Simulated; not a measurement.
**TiO2: further runs on the relaxed cell**

Aim: for TiO2, repeat the electronic structure at other levels of theory.

Program: an electronic-structure code. Level of theory: DFT PBE, scalar-relativistic, plane waves, PAW. These are calculated values, not measurements.

2 further runs of the same task are left out: 2 set aside as unsound or not needed. Runs told in other sessions of the task aren't counted.

### Step 1. The system as given

Symmetry: Pbca, No. 61, orthorhombic system. Conventional cell: a = 5.170 Å, b = 9.258 Å, c = 5.503 Å, α = 90.00°, β = 90.00°, γ = 90.00°. Ti (site symmetry 1) has 6 O at 1.86 to 2.10 Å in its first shell of neighbours. Around O (site symmetry 1) lie 3 Ti at 1.93 to 2.10 Å. Around O (site symmetry 1) lie 3 Ti at 1.86 to 2.03 Å.

Structure file:

```cif
data_structure
_symmetry_space_group_name_H-M 'Pbca'
_symmetry_Int_Tables_number 61
_cell_length_a 5.1702
_cell_length_b 9.2578
_cell_length_c 5.5035
_cell_angle_alpha 90.000
_cell_angle_beta 90.000
_cell_angle_gamma 90.000
_cell_volume 263.42
loop_
_atom_site_label
_atom_site_type_symbol
_atom_site_symmetry_multiplicity
_atom_site_Wyckoff_symbol
_atom_site_fract_x
_atom_site_fract_y
_atom_site_fract_z
_atom_site_occupancy
Ti1 Ti 8 c 0.13796 0.12897 0.90806 1
O1 O 8 c 0.46408 0.22976 0.89179 1
O2 O 8 c 0.81698 0.01018 0.85169 1
```

This cell was relaxed beforehand with the same method: volume 10.98 Å³/atom, gap on the mesh 2.39 eV.

### Step 2. Level of theory: r2SCAN

File input.yaml:

```yaml
crystal:
  lattice:
    - [5.1702312486, 0.0, 0.0]
    - [0.0, 9.2578118772, 0.0]
    - [0.0, 0.0, 5.5034809384]
  atoms:
    - { symbol: Ti, position: [0.1379641015, 0.1289698211, 0.9080593748], spin: 1.0 }
    - { symbol: Ti, position: [0.6379641015, 0.3710301789, 0.0919406252], spin: 1.0 }
    - { symbol: Ti, position: [0.8620358985, 0.6289698211, 0.5919406252], spin: 1.0 }
    - { symbol: Ti, position: [0.3620358985, 0.8710301789, 0.4080593748], spin: 1.0 }
    - { symbol: Ti, position: [0.8620358985, 0.8710301789, 0.0919406252], spin: 1.0 }
    - { symbol: Ti, position: [0.3620358985, 0.6289698211, 0.9080593748], spin: 1.0 }
    - { symbol: Ti, position: [0.1379641015, 0.3710301789, 0.4080593748], spin: 1.0 }
    - { symbol: Ti, position: [0.6379641015, 0.1289698211, 0.5919406252], spin: 1.0 }
    - { symbol: O, position: [0.4640834125, 0.2297605215, 0.8917918779] }
    - { symbol: O, position: [0.9640834125, 0.2702394785, 0.1082081221] }
    - { symbol: O, position: [0.5359165875, 0.7297605215, 0.6082081221] }
    - { symbol: O, position: [0.0359165875, 0.7702394785, 0.3917918779] }
    - { symbol: O, position: [0.5359165875, 0.7702394785, 0.1082081221] }
    - { symbol: O, position: [0.0359165875, 0.7297605215, 0.8917918779] }
    - { symbol: O, position: [0.4640834125, 0.2702394785, 0.3917918779] }
    - { symbol: O, position: [0.9640834125, 0.2297605215, 0.6082081221] }
    - { symbol: O, position: [0.8169750015, 0.0101820937, 0.8516888727] }
    - { symbol: O, position: [0.3169750015, 0.4898179063, 0.1483111273] }
    - { symbol: O, position: [0.1830249985, 0.5101820937, 0.6483111273] }
    - { symbol: O, position: [0.6830249985, 0.9898179063, 0.3516888727] }
    - { symbol: O, position: [0.1830249985, 0.9898179063, 0.1483111273] }
    - { symbol: O, position: [0.6830249985, 0.5101820937, 0.8516888727] }
    - { symbol: O, position: [0.8169750015, 0.4898179063, 0.3516888727] }
    - { symbol: O, position: [0.3169750015, 0.0101820937, 0.6483111273] }
basis:
  ecutwfc: 500
kpoints:
  mp_grid: { grid: [6, 4, 6] }
  band_path:
    path:
      - [[0.0, 0.0, 0.0], [0.5, 0.0, 0.0], [0.5, 0.5, 0.0], [0.0, 0.5, 0.0], [0.0, 0.0, 0.0], [0.0, 0.0, 0.5], [0.5, 0.0, 0.5], [0.5, 0.5, 0.5], [0.0, 0.5, 0.5], [0.0, 0.0, 0.5]]
      - [[0.5, 0.0, 0.0], [0.5, 0.0, 0.5]]
      - [[0.0, 0.5, 0.0], [0.0, 0.5, 0.5]]
      - [[0.5, 0.5, 0.0], [0.5, 0.5, 0.5]]
    npoints: 10
hamiltonian:
  xc: r2scan
scf:
  occupations: { method: gaussian, width: 0.02 }
  n_extra_bands: 60
output:
  forces: true
  stress: true
  eigenvalues: true
  populations: true
  dos: { projected: true, de: 0.02, nscf_kmesh: { grid: [9, 6, 9] } }
  bader: false
magnetization:
  spin_polarized: true
```

The run is started by

```console
$ dft run input.yaml --threads 4 --pin off --max-ram 10240MiB --backend cpu --events-out ev --progress --plain --runs-dir out
```

Output:

```text
Warning: RAYON_NUM_THREADS=4 ignored (pool sized by the plan → 4); use --threads N
scf.n_extra_bands = 60 over 96 filled bands (N_el = 192.0): the run solves 156 bands
Engine: dft, x86_64-unknown-linux-gnu
Pseudopotentials: kind: paw
Pseudopotential: Ti, paw, valence charge 12, recommended cutoff 500 eV (meta_gga), Ti.paw
Pseudopotential: O, paw, valence charge 6, recommended cutoff 500 eV (meta_gga), O.paw
Functional definition: r2SCAN
  parameter k0 = 0.174
  parameter k1 = 0.065
  parameter a1 = 4.9479
  exchange = r2scan_x(k0 = k0, k1 = k1, a1 = a1)
  correlation = r2scan_c
Crystal: 24 atoms, lattice volume = 263.424 Å³
Basis set: ecut = 500 eV, 6703 PW (Γ), exchange–correlation on 160×288×180 points (64 copies of the dense FFT grid, shifted against one another)
Bands: 156, of which v1, the nominal top of the filled ones, is band 96 counted from 1 (95 counted from 0)
Symmetry: 8 space group operations
Space group: Pbca (ITA 61), of the structure as read, at distance tolerance 6.4e-5 Å
Magnetic group: BNS 61.433 (UNI 531), of the structure as read, at distance tolerance 6.4e-5 Å
k-points: 48 of 144
Non-local potential: Ti, projectors of the file, l = 0: 3, l = 1: 2, l = 2: 3, l = 3: 1
Non-local potential: O, projectors of the file, l = 0: 2, l = 1: 2, l = 2: 1
PAW form: soft (Blöchl's): semilocal exchange-correlation on the pseudo side does not see the compensation charge
PAW frozen core: Ti, regenerated for the run's functional (the file was generated under x = pbe(κ = 0.804, μ = 0.2195149727645171), c = pbe(β = 0.06672455060314922))
PAW frozen core: O, regenerated for the run's functional (the file was generated under x = pbe(κ = 0.804, μ = 0.2195149727645171), c = pbe(β = 0.06672455060314922))
PAW one-centre angular grid: Ti, 590 points (default); XC on 160 Gauss nodes
PAW one-centre angular grid: O, 302 points (default); XC on 160 Gauss nodes
Initial density: superposition of atomic densities (chi_scale 0.1, normalization cell, long waves kept (reshape's long-wave potential 0.01 eV rms))
Starting moments: Σ|m| = 8 μB on 8 of 24 sites
Initial wavefunctions: pseudopotential atomic-orbital guess
Functional: x = r2scan, c = r2scan; τ floored in thin density (d = 2e-4 eV/Å³)
SCF iter   1: F=—  HF=-29170.720625 eV  |F-HF|=—  |Δ(HF+E_count)|=         —  Δρ=5.04e-2 (↑5.04e-2 ↓4.86e-2)  dr2=1.48e1  dr2_τ=8.08e-1  dr2_m=2.58e0  M=0.000 μB ∫|m|=3.416 μB  β_m=0.30  ethr=3.10e-3  ⟨swp⟩=5.0  Hψ=56602  notcnv=0  defer=1589
Mixer restart at iter 1: flushing history
preconditioner: auto → Resta (q_TF=auto, 2.588 Å⁻¹)  ε∞=4.0  [insulator: Δε(μ)=2.492 eV  Ē_g=14.897 eV  σ=0.020 eV  W_gap=1.00  n_scr=70 (ndim 8)  ℏωp=25.9 eV  f_vac=0.000  D(μ)=0.00/eV (n_scr^D=0)  ε∞_Penn≈4.0]
spin=Collinear: Resta preconditioning applied to the charge; magnetization (m = ρ↑ − ρ↓) channel mixes plain (no charge-response kernel on spin).
SCF iter   2: F=—  HF=-29168.975831 eV  |F-HF|=—  |Δ(HF+E_count)|=    1.74e0  Δρ=3.23e-2 (↑3.17e-2 ↓3.23e-2)  dr2=4.31e0  dr2_τ=8.56e-2  dr2_m=1.32e0  M=0.000 μB ∫|m|=3.253 μB  β_m=0.30  ethr=3.10e-3  ⟨swp⟩=3.0  Hψ=24314  notcnv=0  defer=4894  κ⁻¹=1.0e0(r=1)
SCF iter   3: F=—  HF=-29169.451535 eV  |F-HF|=—  |Δ(HF+E_count)|=   4.76e-1  Δρ=2.12e-2 (↑1.78e-2 ↓2.12e-2)  dr2=1.34e0  dr2_τ=3.06e-2  dr2_m=4.43e-1  M=0.000 μB ∫|m|=2.567 μB  β_m=0.30  ethr=2.24e-3  ⟨swp⟩=2.5  Hψ=18731  notcnv=0  defer=4894  κ⁻¹=7.4e-2(r=2)
SCF iter   4: F=—  HF=-29170.099932 eV  |F-HF|=—  |Δ(HF+E_count)|=   6.48e-1  Δρ=1.22e-2 (↑8.77e-3 ↓1.22e-2)  dr2=4.57e-1  dr2_τ=9.03e-3  dr2_m=1.32e-1  M=0.000 μB ∫|m|=1.799 μB  β_m=0.30  ethr=7.00e-4  ⟨swp⟩=2.0  Hψ=15842  notcnv=0  defer=4894  κ⁻¹=2.2e-2(r=3)
SCF iter   5: F=—  HF=-29170.388597 eV  |F-HF|=—  |Δ(HF+E_count)|=   2.89e-1  Δρ=5.04e-3 (↑5.04e-3 ↓4.28e-3)  dr2=3.00e-2  dr2_τ=1.33e-3  dr2_m=4.34e-2  M=0.000 μB ∫|m|=0.834 μB  β_m=0.30  ethr=2.38e-4  ⟨swp⟩=2.5  Hψ=22098  notcnv=0  defer=4894  κ⁻¹=3.3e-4(r=4)
SCF iter   6: F=—  HF=-29170.436427 eV  |F-HF|=—  |Δ(HF+E_count)|=         —  Δρ=1.75e-3 (↑1.75e-3 ↓1.65e-3)  dr2=1.72e-3  dr2_τ=2.64e-4  dr2_m=6.44e-3  M=0.000 μB ∫|m|=0.274 μB  β_m=0.30  ethr=1.56e-5  ⟨swp⟩=2.5  Hψ=24546  notcnv=0  defer=4928  κ⁻¹=3.3e-4(r=4)
SCF iter   7: F=—  HF=-29170.440348 eV  |F-HF|=—  |Δ(HF+E_count)|=   3.92e-3  Δρ=1.12e-3 (↑1.01e-3 ↓1.12e-3)  dr2=1.08e-3  dr2_τ=8.45e-5  dr2_m=2.28e-3  M=0.000 μB ∫|m|=0.167 μB  β_m=0.30  ethr=8.98e-7  ⟨swp⟩=2.1  Hψ=21386  notcnv=0  defer=4928  κ⁻¹=7.2e-5(r=5)
SCF iter   8: F=—  HF=-29170.441358 eV  |F-HF|=—  |Δ(HF+E_count)|=   1.01e-3  Δρ=5.12e-4 (↑4.06e-4 ↓5.12e-4)  dr2=3.63e-4  dr2_τ=2.01e-5  dr2_m=3.56e-4  M=0.000 μB ∫|m|=0.066 μB  β_m=0.30  ethr=5.63e-7  ⟨swp⟩=2.0  Hψ=21152  notcnv=0  defer=4926  κ⁻¹=1.8e-5(r=6)
SCF iter   9: F=—  HF=-29170.441438 eV  |F-HF|=—  |Δ(HF+E_count)|=   8.05e-5  Δρ=1.30e-4 (↑1.14e-4 ↓1.30e-4)  dr2=4.51e-5  dr2_τ=2.74e-6  dr2_m=1.46e-5  M=0.000 μB ∫|m|=0.015 μB  β_m=0.30  ethr=1.89e-7  ⟨swp⟩=2.0  Hψ=21188  notcnv=0  defer=4920  κ⁻¹=3.2e-6(r=7)
SCF iter  10: F=—  HF=-29170.441541 eV  |F-HF|=—  |Δ(HF+E_count)|=   1.02e-4  Δρ=8.02e-5 (↑8.02e-5 ↓7.96e-5)  dr2=2.02e-5  dr2_τ=1.13e-6  dr2_m=6.07e-6  M=0.000 μB ∫|m|=0.010 μB  β_m=0.30  ethr=2.35e-8  ⟨swp⟩=1.6  Hψ=17606  notcnv=0  defer=4920  κ⁻¹=4.3e-7(r=8)
SCF iter  11: F=—  HF=-29170.441598 eV  |F-HF|=—  |Δ(HF+E_count)|=   5.73e-5  Δρ=1.73e-5 (↑1.73e-5 ↓1.35e-5)  dr2=9.91e-7  dr2_τ=4.36e-8  dr2_m=1.27e-7  M=0.000 μB ∫|m|=0.001 μB  β_m=0.30  ethr=1.05e-8  ⟨swp⟩=2.0  Hψ=23287  notcnv=0  defer=4924  κ⁻¹=1.8e-7(r=8)
SCF iter  12: F=—  HF=-29170.441598 eV  |F-HF|=—  |Δ(HF+E_count)|=   1.51e-7  Δρ=1.17e-5 (↑1.17e-5 ↓9.04e-6)  dr2=3.84e-7  dr2_τ=2.03e-8  dr2_m=5.67e-8  M=0.000 μB ∫|m|=0.001 μB  β_m=0.30  ethr=5.16e-10  ⟨swp⟩=2.1  Hψ=24199  notcnv=0  defer=4924  κ⁻¹=1.0e-7(r=8)
SCF iter  13: F=—  HF=-29170.441599 eV  |F-HF|=—  |Δ(HF+E_count)|=   1.33e-6  Δρ=2.94e-6 (↑2.94e-6 ↓2.61e-6)  dr2=4.11e-8  dr2_τ=1.16e-9  dr2_m=1.73e-9  M=0.000 μB ∫|m|=0.000 μB  β_m=0.30  ethr=2.00e-10  ⟨swp⟩=2.0  Hψ=23424  notcnv=0  defer=4921  κ⁻¹=1.0e-8(r=8)
SCF iter  14: F=—  HF=-29170.441599 eV  |F-HF|=—  |Δ(HF+E_count)|=   5.42e-8  Δρ=1.96e-6 (↑1.96e-6 ↓1.68e-6)  dr2=1.40e-8  dr2_τ=4.24e-10  dr2_m=2.77e-9  M=0.000 μB ∫|m|=0.000 μB  β_m=0.30  ethr=2.14e-11  ⟨swp⟩=2.1  Hψ=21145  notcnv=0  defer=4921  κ⁻¹=1.4e-6(r=8)
SCF iter  15: F=—  HF=-29170.441600 eV  |F-HF|=—  |Δ(HF+E_count)|=   1.14e-8  Δρ=4.61e-7 (↑4.60e-7 ↓4.61e-7)  dr2=9.11e-10  dr2_τ=2.57e-11  dr2_m=1.12e-10  M=0.000 μB ∫|m|=0.000 μB  β_m=0.30  ethr=7.31e-12  ⟨swp⟩=2.0  Hψ=19597  notcnv=0  defer=4921  κ⁻¹=9.9e-7(r=8)
SCF iter  16: F=-29170.441600 eV  HF=-29170.441600 eV  |F-HF|=7.28e-12  |Δ(HF+E_count)|=  6.18e-10  Δρ=3.46e-7 (↑3.17e-7 ↓3.46e-7)  dr2=6.22e-10  dr2_τ=1.48e-11  dr2_m=2.81e-11  M=0.000 μB ∫|m|=0.000 μB  ethr=1.00e-12  ⟨swp⟩=8.1  Hψ=71645  notcnv=0
SCF 1 converged in 16 iterations: F = -29170.441600 eV  dr2 = 6.22e-10
WARN: the starting moments were not kept: the SCF closed with an absolute magnetisation of 1.4e-5 μB, where they sum to 8 μB in size (8 sites). That is at most 0.1 of that sum. Measured as dr2_m measures the in/out step, that magnetisation stands 1.0e-11 eV from none, at or under the dr2_threshold of 1.0e-7 eV: it is no larger than a step whose dr2_m would equal this threshold. The system may hold no moment; this SCF shows only that its start led to no more than that. To try another start: raise the starting moments (crystal.atoms[].spin, magnetization.per_species, magnetization.initial_magnetization, or on a non-collinear deck that types none of these the spinor_matrix: blocks that start its atoms; where the total moment is fixed, keep their sum and leave initial_magnetization as it is; typed ones take the place of any that the run laid by itself, positive ones on a crystal's lanthanoids without a Hubbard term where scf.initial_density.shell_occupations: [] is typed) or, if the notice of its spin-set hold's release reads "site moments contracting" or "site moments show no strong build", lengthen the hold (scf.mixing.spin_hold: { on: { confirm: 4 } }). Each may lead to a state that holds a moment. A second SCF, from the converged charge density, with the starting moments and any scf.initial_density.shell_occupations laid on it anew, would have followed, and was not run: the deck does not ask for one (magnetization.retry_lost_moments is false, the default). To let it run, set magnetization.retry_lost_moments: true and run the deck again, where that key's refused combinations let it; where memory then withholds it, that run's warning says so.
this state was not tested for a lower state beside it, because the mixer in use, unlike msr1, does not test its closes by its own steps (another_mixer; see scf.mixing.algorithm and scf.lower_state_search)
NSCF: frozen V_eff on 124 k-points
NSCF: frozen V_eff on 100 k-points
SCF converged after 16 iterations
Magnetization: 0.0000 μB (96.0000 up, 96.0000 down)
Absolute magnetization: 0.0000 μB (∫|ρ↑−ρ↓|, with the PAW one-centre terms)
Spin contamination: 0.0000 ħ² per cell (⟨S²⟩ above its minimum at these occupations)
Per-site moments (μB) at R_I (Å): [(2.7738727432270286e-7, 0.767528695069505), (2.7738727428888713e-7, 0.767528695069505), (2.7738727429038813e-7, 0.7675286950695052), (2.7738727423570453e-7, 0.7675286950695047), (2.773872742323963e-7, 0.7675286950695047), (2.7738727434571616e-7, 0.7675286950695053), (2.7738727421568575e-7, 0.767528695069505), (2.7738727431769727e-7, 0.7675286950695048), (4.3153334121615047e-7, 0.7957795238746556), (4.315333413219944e-7, 0.7957795238746556), (4.3153334137621434e-7, 0.7957795238746554), (4.315333413167391e-7, 0.7957795238746557), (4.3153334134154443e-7, 0.7957795238746556), (4.315333412768121e-7, 0.7957795238746557), (4.3153334139873255e-7, 0.7957795238746556), (4.3153334125430623e-7, 0.7957795238746554), (-5.015647158021778e-7, 0.7675286950695047), (-5.015647158809907e-7, 0.7675286950695053), (-5.015647158779846e-7, 0.767528695069505), (-5.01564715880277e-7, 0.7675286950695048), (-5.015647158438654e-7, 0.767528695069505), (-5.015647158290414e-7, 0.767528695069505), (-5.015647159175682e-7, 0.7675286950695052), (-5.015647158936727e-7, 0.7675286950695047)]
Free energy (F): -29170.441600 eV
Harris-Foulkes:  -29170.441600 eV  (|F-HF|=7.28e-12)
Internal energy: -29170.441600 eV  (E = F + TS)
E sigma→0 (E₀):  -29170.441600 eV
Fermi energy:    8.962434 eV
--- Per-component energies (eV) ---
  E_band       = -1913.914328
  E_kinetic    = 4992.533169
  E_local      = -13128.121945  (includes V_loc(G=0)·N_el)
  E_nonlocal   = 768.145756
  E_hartree    = 5014.889197
  E_xc         = -1927.854990
  E_vxc        = -2768.529641  (∫ρ·V_xc dr)
  E_paw        = -10988.461280  (= ΣΔE_a)
  E_vpaw       = -1990.767555  (= ΣTr[D̂ρ^β])
  E_aug_tail   = 0.017282  (compensation charges beyond the density's cutoff)
  E_vtau       = 183.030786  (kinetic-family band-sum trace: ∫τ·v_τ [+ j·A + Jᵃ·Aᵃ] dr)
  E_ewald      = -13899.050077
  E_core_change = -2.538712  (= ΣΔE_core)
  E_smearing   = -0.000000  (= −TS)
  E_closure    = 0.000000  (closes the sum)
  Σ components = -29170.441600   (vs F -29170.441600, Δ=0.00e0)
--- Forces (eV/Å), atoms counted from 1 ---
  atom   1  Ti    -0.02163820    -0.04014014    -0.00780524
  atom   2  Ti    -0.02163820     0.04014014     0.00780524
  atom   3  Ti     0.02163820    -0.04014014     0.00780524
  atom   4  Ti     0.02163820     0.04014014    -0.00780524
  atom   5  Ti     0.02163820     0.04014014     0.00780524
  atom   6  Ti     0.02163820    -0.04014014    -0.00780524
  atom   7  Ti    -0.02163820     0.04014014    -0.00780524
  atom   8  Ti    -0.02163820    -0.04014014     0.00780524
  atom   9  O     -0.00991688    -0.01530650    -0.02270361
  atom  10  O     -0.00991688     0.01530650     0.02270361
  atom  11  O      0.00991688    -0.01530650     0.02270361
  atom  12  O      0.00991688     0.01530650    -0.02270361
  atom  13  O      0.00991688     0.01530650     0.02270361
  atom  14  O      0.00991688    -0.01530650    -0.02270361
  atom  15  O     -0.00991688     0.01530650    -0.02270361
  atom  16  O     -0.00991688    -0.01530650     0.02270361
  atom  17  O      0.09840230     0.03634397     0.05080103
  atom  18  O      0.09840230    -0.03634397    -0.05080103
  atom  19  O     -0.09840230     0.03634397    -0.05080103
  atom  20  O     -0.09840230    -0.03634397     0.05080103
  atom  21  O     -0.09840230    -0.03634397    -0.05080103
  atom  22  O     -0.09840230     0.03634397     0.05080103
  atom  23  O      0.09840230    -0.03634397     0.05080103
  atom  24  O      0.09840230     0.03634397    -0.05080103
  max |Σ_I F_I| component: 5.55e-17 eV/Å
--- Stress (GPa, compression-positive) ---
       -5.035082       0.000000       0.000000
        0.000000      -5.073054       0.000000
        0.000000       0.000000      -4.966313
  P = ⅓ Tr σ = -5.0248 GPa (-50.248 kbar)
--- Band table (eV; the first three rows and the last of 96) ---
[... 4 lines left out ...]
--- Löwdin populations: 24 sites ---
  site symbol       q [e]    m [muB]
     0     Ti     10.5503     0.0000
     1     Ti     10.5503     0.0000
     2     Ti     10.5503     0.0000
     3     Ti     10.5503     0.0000
     4     Ti     10.5503     0.0000
     5     Ti     10.5503     0.0000
     6     Ti     10.5503     0.0000
     7     Ti     10.5503     0.0000
     8      O      6.7073     0.0000
     9      O      6.7073     0.0000
    10      O      6.7073     0.0000
    11      O      6.7073     0.0000
    12      O      6.7073     0.0000
    13      O      6.7073     0.0000
    14      O      6.7073     0.0000
    15      O      6.7073     0.0000
    16      O      6.6599    -0.0000
    17      O      6.6599    -0.0000
    18      O      6.6599    -0.0000
    19      O      6.6599    -0.0000
    20      O      6.6599    -0.0000
    21      O      6.6599    -0.0000
    22      O      6.6599    -0.0000
    23      O      6.6599    -0.0000
  spilling = 0.003438 (of n_electrons = 192.000000)
```

Wall time 16 min (4 threads of Intel Xeon at 2.50GHz (Skylake/Cascade Lake), shared host); peak memory 5.8 GiB.

By site:

| atom | Löwdin electrons |
| --- | --- |
| Ti1 | 10.55 |
| Ti2 | 10.55 |
| Ti3 | 10.55 |
| Ti4 | 10.55 |
| Ti5 | 10.55 |
| Ti6 | 10.55 |
| Ti7 | 10.55 |
| Ti8 | 10.55 |
| O9 | 6.71 |
| O10 | 6.71 |
| O11 | 6.71 |
| O12 | 6.71 |
| O13 | 6.71 |
| O14 | 6.71 |
| O15 | 6.71 |
| O16 | 6.71 |
| O17 | 6.66 |
| O18 | 6.66 |
| O19 | 6.66 |
| O20 | 6.66 |
| O21 | 6.66 |
| O22 | 6.66 |
| O23 | 6.66 |
| O24 | 6.66 |

The Löwdin counts miss 0.66 of the 192 electrons, which the atomic orbitals do not span, so they are no charges.

bands.tsv at the labelled points (eV, zero at the valence-band top; the bands nearest the gap):

```tsv
point	band 95 up	band 95 dn	band 96 up	band 96 dn	band 97 up	band 97 dn	band 98 up	band 98 dn
Γ	-0.18	-0.18	0.00	0.00	2.75	2.75	3.06	3.06
X	-0.18	-0.18	-0.18	-0.18	3.03	3.03	3.03	3.03
S	-0.28	-0.28	-0.28	-0.28	3.11	3.11	3.11	3.11
Y	-0.17	-0.17	-0.17	-0.17	2.86	2.86	2.86	2.86
Γ	-0.18	-0.18	0.00	0.00	2.75	2.75	3.06	3.06
Z	-0.57	-0.57	-0.57	-0.57	3.12	3.12	3.12	3.12
U	-0.67	-0.67	-0.67	-0.67	3.26	3.26	3.26	3.26
R	-0.52	-0.52	-0.52	-0.52	3.31	3.31	3.31	3.31
T	-0.49	-0.49	-0.49	-0.49	3.23	3.23	3.23	3.23
Z	-0.57	-0.57	-0.57	-0.57	3.12	3.12	3.12	3.12
X	-0.18	-0.18	-0.18	-0.18	3.03	3.03	3.03	3.03
U	-0.67	-0.67	-0.67	-0.67	3.26	3.26	3.26	3.26
Y	-0.17	-0.17	-0.17	-0.17	2.86	2.86	2.86	2.86
T	-0.49	-0.49	-0.49	-0.49	3.23	3.23	3.23	3.23
S	-0.28	-0.28	-0.28	-0.28	3.11	3.11	3.11	3.11
R	-0.52	-0.52	-0.52	-0.52	3.31	3.31	3.31	3.31
```

Highest filled and lowest empty level along the path:

```
distance (1/Å)  highest filled (eV)  lowest empty (eV)
          0.00                 0.00               2.75
          0.24                -0.11               2.79
          0.49                -0.12               2.93
          0.68                -0.18               3.03
          0.81                -0.20               3.06
          0.95                -0.28               3.11
          1.19                -0.21               2.97
          1.43                -0.18               2.88
          1.62                -0.17               2.80
          1.76                -0.05               2.75
          1.89                 0.00               2.75
          2.12                -0.13               2.99
          2.35                -0.44               3.08
          2.59                -0.56               3.12
          2.83                -0.54               3.17
          3.07                -0.67               3.26
          3.21                -0.60               3.27
          3.34                -0.53               3.30
          3.53                -0.53               3.26
          3.78                -0.55               3.21
          4.02                -0.49               3.23
          4.16                -0.49               3.17
          4.29                -0.54               3.12
          4.42                -0.19               3.03
          4.64                -0.32               3.15
          4.87                -0.60               3.25
          5.04                -0.19               2.90
          5.27                -0.34               3.14
          5.50                -0.49               3.23
          5.67                -0.34               3.16
          5.90                -0.49               3.24
```

States per cell in windows of 1 eV, from dos.tsv and pdos.tsv (zero at the valence-band top):

| from | to | total | Ti 3d | O 2p |
| --- | --- | --- | --- | --- |
| -4 | -3 | 21.41 | 4.93 | 15.81 |
| -3 | -2 | 17.74 | 2.85 | 14.19 |
| -2 | -1 | 21.35 | 2.18 | 18.57 |
| -1 | 0 | 16.78 | 0.98 | 15.55 |
| 0 | 1 | 0.01 | 0.00 | 0.01 |
| 1 | 2 | 0.00 | 0.00 | 0.00 |
| 2 | 3 | 0.71 | 0.65 | 0.05 |
| 3 | 4 | 27.49 | 24.18 | 2.69 |
| 4 | 5 | 19.78 | 14.97 | 4.06 |
| 5 | 6 | 8.18 | 5.92 | 1.10 |
| 6 | 7 | 14.64 | 9.66 | 3.78 |
| 7 | 8 | 9.19 | 5.71 | 3.06 |

A further 115 or so states lie below the table's range.

(Continued in part 2 of 3.)
